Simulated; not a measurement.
# ZnO₂: a line through an energy map

One line of a two-coordinate grid on ZnO₂ (Pa-3, No. 205; 12 atoms in the cell): volume per atom is varied, at length along [111] over the lengths across it = 1.000.

Program: an electronic-structure code. Level of theory: DFT PBEsol, scalar-relativistic, plane waves, PAW. These are calculated values, not measurements.

17 further runs of the same task are left out: 17 set aside as unsound or not needed.

## 1. The structure to begin with

Symmetry: Pa-3, No. 205, cubic system. Conventional cell: a = 4.868 Å, b = 4.868 Å, c = 4.868 Å, α = 90.00°, β = 90.00°, γ = 90.00°. Around Zn (site symmetry -3) lie 6 O at 2.10 Å. O (site symmetry 3) is surrounded by 1 O at 1.47 Å and 3 Zn at 2.10 Å.

Coordinates:

```xyz
12
Lattice="4.8684 0.0000 0.0000 0.0000 4.8684 0.0000 0.0000 0.0000 4.8684" Properties=species:S:1:pos:R:3 pbc="T T T"
Zn    0.0000    2.4342    2.4342
Zn    2.4342    2.4342    0.0000
Zn    2.4342    0.0000    2.4342
Zn    0.0000    0.0000    0.0000
O     2.0084    0.4258    4.4426
O     0.4258    4.4426    2.0084
O     4.4426    2.0084    0.4258
O     2.8600    2.8600    2.8600
O     2.0084    2.0084    2.0084
O     0.4258    2.8600    4.4426
O     4.4426    0.4258    2.8600
O     2.8600    4.4426    0.4258
```

It goes back to an entry of the Materials Project, which need not be the stable form.

This cell was relaxed beforehand with the same method: volume 9.62 Å³/atom, gap on the mesh 2.23 eV.

## 2. Plan of the line

The energy is mapped over volume and the cell's shape.

- volume per atom: 7 values from 8.846 to 10.385 Å³
- length along [111] over the lengths across it, relative to the cubic cell: 7 values from 0.834 to 1.200

Nothing else is relaxed (fractional coordinates fixed). Energies count from the relaxed crystal. Points are written as (first, second).

## 3. Point (8.846 Å³, 1.000)

input.yaml

```yaml
crystal:
  lattice:
    - [4.7348845453, 0.0, 0.0]
    - [0.0, 4.7348845453, 0.0]
    - [0.0, 0.0, 4.7348845453]
  atoms:
    - { symbol: Zn, position: [0.0, 0.5, 0.5] }
    - { symbol: Zn, position: [0.5, 0.5, 0.0] }
    - { symbol: Zn, position: [0.5, 0.0, 0.5] }
    - { symbol: Zn, position: [0.0, 0.0, 0.0] }
    - { symbol: O, position: [0.4125424087, 0.0874575913, 0.9125424087] }
    - { symbol: O, position: [0.0874575913, 0.9125424087, 0.4125424087] }
    - { symbol: O, position: [0.9125424087, 0.4125424087, 0.0874575913] }
    - { symbol: O, position: [0.5874575913, 0.5874575913, 0.5874575913] }
    - { symbol: O, position: [0.4125424087, 0.4125424087, 0.4125424087] }
    - { symbol: O, position: [0.0874575913, 0.5874575913, 0.9125424087] }
    - { symbol: O, position: [0.9125424087, 0.0874575913, 0.5874575913] }
    - { symbol: O, position: [0.5874575913, 0.9125424087, 0.0874575913] }
basis:
  ecutwfc: 520.0
kpoints:
  mp_grid: { grid: [6, 6, 6] }
hamiltonian:
  xc: pbesol
  pseudopotentials: { kind: paw, paw: { folder: soft_1 } }
scf:
  occupations: { method: gaussian, width: 0.05 }
output:
  forces: true
  stress: true
  eigenvalues: true
```

Started as:

```
$ dft run input.yaml --threads 4 --pin off --max-ram 8192MiB --backend cpu --events-out ev --progress --plain --runs-dir out
```

Log, cut to the lines that bear on the results:

```text
Warning: <dir> the record states the generating functional pbe (its physics header spells it `PBE`), which answers neither for hamiltonian.xc's functional nor for the pbesol family's — results may be inconsistent (PPs are generated against a specific XC)
[...]
Warning: RAYON_NUM_THREADS=4 ignored (pool sized by the plan → 4); use --threads N
[...]
Pseudopotentials: kind: paw
Pseudopotential: Zn, paw, valence charge 12, recommended cutoff 420 eV (normal), <dir>
Pseudopotential: O, paw, valence charge 6, recommended cutoff 420 eV (normal), <dir>
Functional definition: PBEsol
[...]
Crystal: 12 atoms, lattice volume = 106.152 Å³
Basis set: ecut = 520 eV, 2897 PW (Γ), exchange–correlation on 72×72×72 points (8 copies of the dense FFT grid, shifted against one another)
Bands: 60, of which v1, the nominal top of the filled ones, is band 48 counted from 1 (47 counted from 0)
Symmetry: 24 space group operations
Space group: Pa-3 (ITA 205), of the structure as read, at distance tolerance 4.7e-5 Å
k-points: 24 of 216
[...]
SCF iter   1: F=—  HF=-17607.247954 eV  |F-HF|=—  |Δ(HF+E_count)|=         —  Δρ=1.87e-1  dr2=2.17e1  ethr=3.10e-3  ⟨swp⟩=6.5  Hψ=6042  notcnv=0  defer=10
[...]
SCF iter   9: F=-17599.109843 eV  HF=-17599.109843 eV  |F-HF|=1.16e-8  |Δ(HF+E_count)|=   6.04e-7  Δρ=5.39e-6  dr2=2.56e-8  ethr=1.04e-10  ⟨swp⟩=11.4  Hψ=6657  notcnv=0
[...]
SCF converged after 9 iterations
Free energy (F): -17599.109843 eV
[...]
E sigma→0 (E₀):  -17599.109843 eV
Fermi energy:    11.639782 eV
[...]
--- Forces (eV/Å), atoms counted from 1 ---
  atom   1  Zn     0.00000000    -0.00000000    -0.00000000
  atom   2  Zn     0.00000000    -0.00000000     0.00000000
  atom   3  Zn     0.00000000     0.00000000     0.00000000
  atom   4  Zn     0.00000000    -0.00000000    -0.00000000
  atom   5  O     -0.34556605     0.34556605    -0.34556605
  atom   6  O      0.34556605    -0.34556605    -0.34556605
  atom   7  O     -0.34556605    -0.34556605     0.34556605
  atom   8  O      0.34556605     0.34556605     0.34556605
[...]
--- Stress (GPa, compression-positive) ---
       17.124242       0.000000       0.000000
        0.000000      17.124242       0.000000
        0.000000       0.000000      17.124242
  P = ⅓ Tr σ = 17.1242 GPa (171.242 kbar)
--- Band table (eV; the first three rows and the last of 24) ---
[...]
```

Run time: 8.2 s. Hardware: 4 threads of Arm Neoverse N1, shared host; peak memory 0.58 GiB.

On the map this point reads 38 meV/atom.

## 4. Grid point (9.103 Å³, 1.000)

Edit input.yaml of step 3 so:

```diff
@@ -2,5 +2,5 @@
   lattice:
-    - [4.7348845453, 0.0, 0.0]
-    - [0.0, 4.7348845453, 0.0]
-    - [0.0, 0.0, 4.7348845453]
+    - [4.7803012129, 0.0, 0.0]
+    - [0.0, 4.7803012129, 0.0]
+    - [0.0, 0.0, 4.7803012129]
   atoms:
```

Started as:

```
$ dft run input.yaml --threads 4 --pin off --max-ram 8192MiB --backend cpu --events-out ev --progress --plain --runs-dir out
```

Log, cut to the lines that bear on the results:

```text
Warning: <dir> the record states the generating functional pbe (its physics header spells it `PBE`), which answers neither for hamiltonian.xc's functional nor for the pbesol family's — results may be inconsistent (PPs are generated against a specific XC)
[...]
Warning: RAYON_NUM_THREADS=4 ignored (pool sized by the plan → 4); use --threads N
[...]
[... 4 set-up lines as earlier in the session ...]
[...]
Crystal: 12 atoms, lattice volume = 109.236 Å³
Basis set: ecut = 520 eV, 2945 PW (Γ), exchange–correlation on 72×72×72 points (8 copies of the dense FFT grid, shifted against one another)
Bands: 60, of which v1, the nominal top of the filled ones, is band 48 counted from 1 (47 counted from 0)
[... 1 set-up line as earlier in the session ...]
Space group: Pa-3 (ITA 205), of the structure as read, at distance tolerance 4.8e-5 Å
k-points: 24 of 216
[...]
SCF iter   1: F=—  HF=-17607.522407 eV  |F-HF|=—  |Δ(HF+E_count)|=         —  Δρ=1.84e-1  dr2=2.18e1  ethr=3.10e-3  ⟨swp⟩=6.5  Hψ=5959  notcnv=0  defer=14
[...]
SCF iter   9: F=-17599.374567 eV  HF=-17599.374567 eV  |F-HF|=1.39e-8  |Δ(HF+E_count)|=   5.91e-7  Δρ=4.60e-6  dr2=1.91e-8  ethr=1.04e-10  ⟨swp⟩=10.9  Hψ=6434  notcnv=0
[...]
SCF converged after 9 iterations
Free energy (F): -17599.374567 eV
[...]
E sigma→0 (E₀):  -17599.374567 eV
Fermi energy:    11.057460 eV
[...]
--- Forces (eV/Å), atoms counted from 1 ---
  atom   1  Zn     0.00000000    -0.00000000     0.00000000
  atom   2  Zn     0.00000000    -0.00000000     0.00000000
  atom   3  Zn     0.00000000    -0.00000000     0.00000000
  atom   4  Zn     0.00000000    -0.00000000     0.00000000
  atom   5  O     -0.22036148     0.22036148    -0.22036148
  atom   6  O      0.22036148    -0.22036148    -0.22036148
  atom   7  O     -0.22036148    -0.22036148     0.22036148
  atom   8  O      0.22036148     0.22036148     0.22036148
[...]
--- Stress (GPa, compression-positive) ---
       10.548019       0.000000       0.000000
        0.000000      10.548019       0.000000
        0.000000       0.000000      10.548019
  P = ⅓ Tr σ = 10.5480 GPa (105.480 kbar)
--- Band table (eV; the first three rows and the last of 24) ---
[...]
```

It took 8.3 s on 4 threads of Arm Neoverse N1, shared host; peak memory 0.59 GiB.

Energy on the map's scale: 16 meV/atom.

## 5. A run with other settings

Edit input.yaml of step 4 so:

```diff
@@ -26,6 +26,6 @@
 scf:
-  occupations: { method: gaussian, width: 0.05 }
+  max_iter: 75
 output:
   forces: true
+  eigenvalues: true
   stress: true
-  eigenvalues: true
```

Started as:

```
$ dft run input.yaml --threads 4 --pin off --max-ram 8192MiB --backend cpu --events-out ev --progress --plain --runs-dir out
```

Log:

```text
Error: YAML parse error: `scf.occupations.method` is required: fixed only where the cell keeps a band gap throughout the run, explicit beside scf.occupations.values (under evaluate: without them), else a smearing such as fermi_dirac (scf.occupations.width is optional; its entry in the input reference gives the default)
```

Run time: 0.03 s. Hardware: 4 threads of Arm Neoverse N1, shared host; peak memory 0.022 GiB.

## 6. Reading the log

The run ended at the input check. The line that matters: «`scf.occupations.method` is required: fixed only where the cell keeps a band gap throughout the run, explicit beside scf.occupations.values (under evaluate: without them) ...»

In the input, scf.occupations.method is missing; scf.occupations.width is missing. The input leaves out something that has no default.

The cure: set scf.occupations.method to gaussian and scf.occupations.width to 0.05.

## 7. The run at (9.359 Å³, 1.000)

Edit input.yaml of step 4 so:

```diff
@@ -2,5 +2,5 @@
   lattice:
-    - [4.7803012129, 0.0, 0.0]
-    - [0.0, 4.7803012129, 0.0]
-    - [0.0, 0.0, 4.7803012129]
+    - [4.8246990783, 0.0, 0.0]
+    - [0.0, 4.8246990783, 0.0]
+    - [0.0, 0.0, 4.8246990783]
   atoms:
```

Started as:

```
$ dft run input.yaml --threads 4 --pin off --max-ram 8192MiB --backend cpu --events-out ev --progress --plain --runs-dir out
```

Log, cut to the lines that bear on the results:

```text
Warning: <dir> the record states the generating functional pbe (its physics header spells it `PBE`), which answers neither for hamiltonian.xc's functional nor for the pbesol family's — results may be inconsistent (PPs are generated against a specific XC)
[...]
Warning: RAYON_NUM_THREADS=4 ignored (pool sized by the plan → 4); use --threads N
[...]
[... 4 set-up lines as earlier in the session ...]
[...]
Crystal: 12 atoms, lattice volume = 112.308 Å³
Basis set: ecut = 520 eV, 2969 PW (Γ), exchange–correlation on 72×72×72 points (8 copies of the dense FFT grid, shifted against one another)
Bands: 60, of which v1, the nominal top of the filled ones, is band 48 counted from 1 (47 counted from 0)
[... 2 set-up lines as earlier in the session ...]
k-points: 24 of 216
[...]
SCF iter   1: F=—  HF=-17607.677153 eV  |F-HF|=—  |Δ(HF+E_count)|=         —  Δρ=1.82e-1  dr2=2.20e1  ethr=3.10e-3  ⟨swp⟩=6.5  Hψ=5820  notcnv=0  defer=16
[...]
SCF iter   9: F=-17599.521257 eV  HF=-17599.521257 eV  |F-HF|=1.64e-8  |Δ(HF+E_count)|=   6.67e-7  Δρ=4.74e-6  dr2=2.18e-8  ethr=1.04e-10  ⟨swp⟩=10.0  Hψ=6256  notcnv=0
[...]
SCF converged after 9 iterations
Free energy (F): -17599.521257 eV
[...]
E sigma→0 (E₀):  -17599.521257 eV
Fermi energy:    10.510330 eV
[...]
--- Forces (eV/Å), atoms counted from 1 ---
  atom   1  Zn     0.00000000    -0.00000000     0.00000000
  atom   2  Zn     0.00000000    -0.00000000     0.00000000
  atom   3  Zn     0.00000000    -0.00000000     0.00000000
  atom   4  Zn     0.00000000    -0.00000000    -0.00000000
  atom   5  O     -0.10511210     0.10511210    -0.10511210
  atom   6  O      0.10511210    -0.10511210    -0.10511210
  atom   7  O     -0.10511210    -0.10511210     0.10511210
  atom   8  O      0.10511210     0.10511210     0.10511210
[...]
--- Stress (GPa, compression-positive) ---
        4.890775       0.000000       0.000000
        0.000000       4.890775       0.000000
        0.000000       0.000000       4.890775
  P = ⅓ Tr σ = 4.8908 GPa (48.908 kbar)
--- Band table (eV; the first three rows and the last of 24) ---
[...]
```

It took 8.6 s on 4 threads of Arm Neoverse N1, shared host; peak memory 0.59 GiB.

Energy on the map's scale: 3.8 meV/atom.

(Continued in part 2 of 2.)
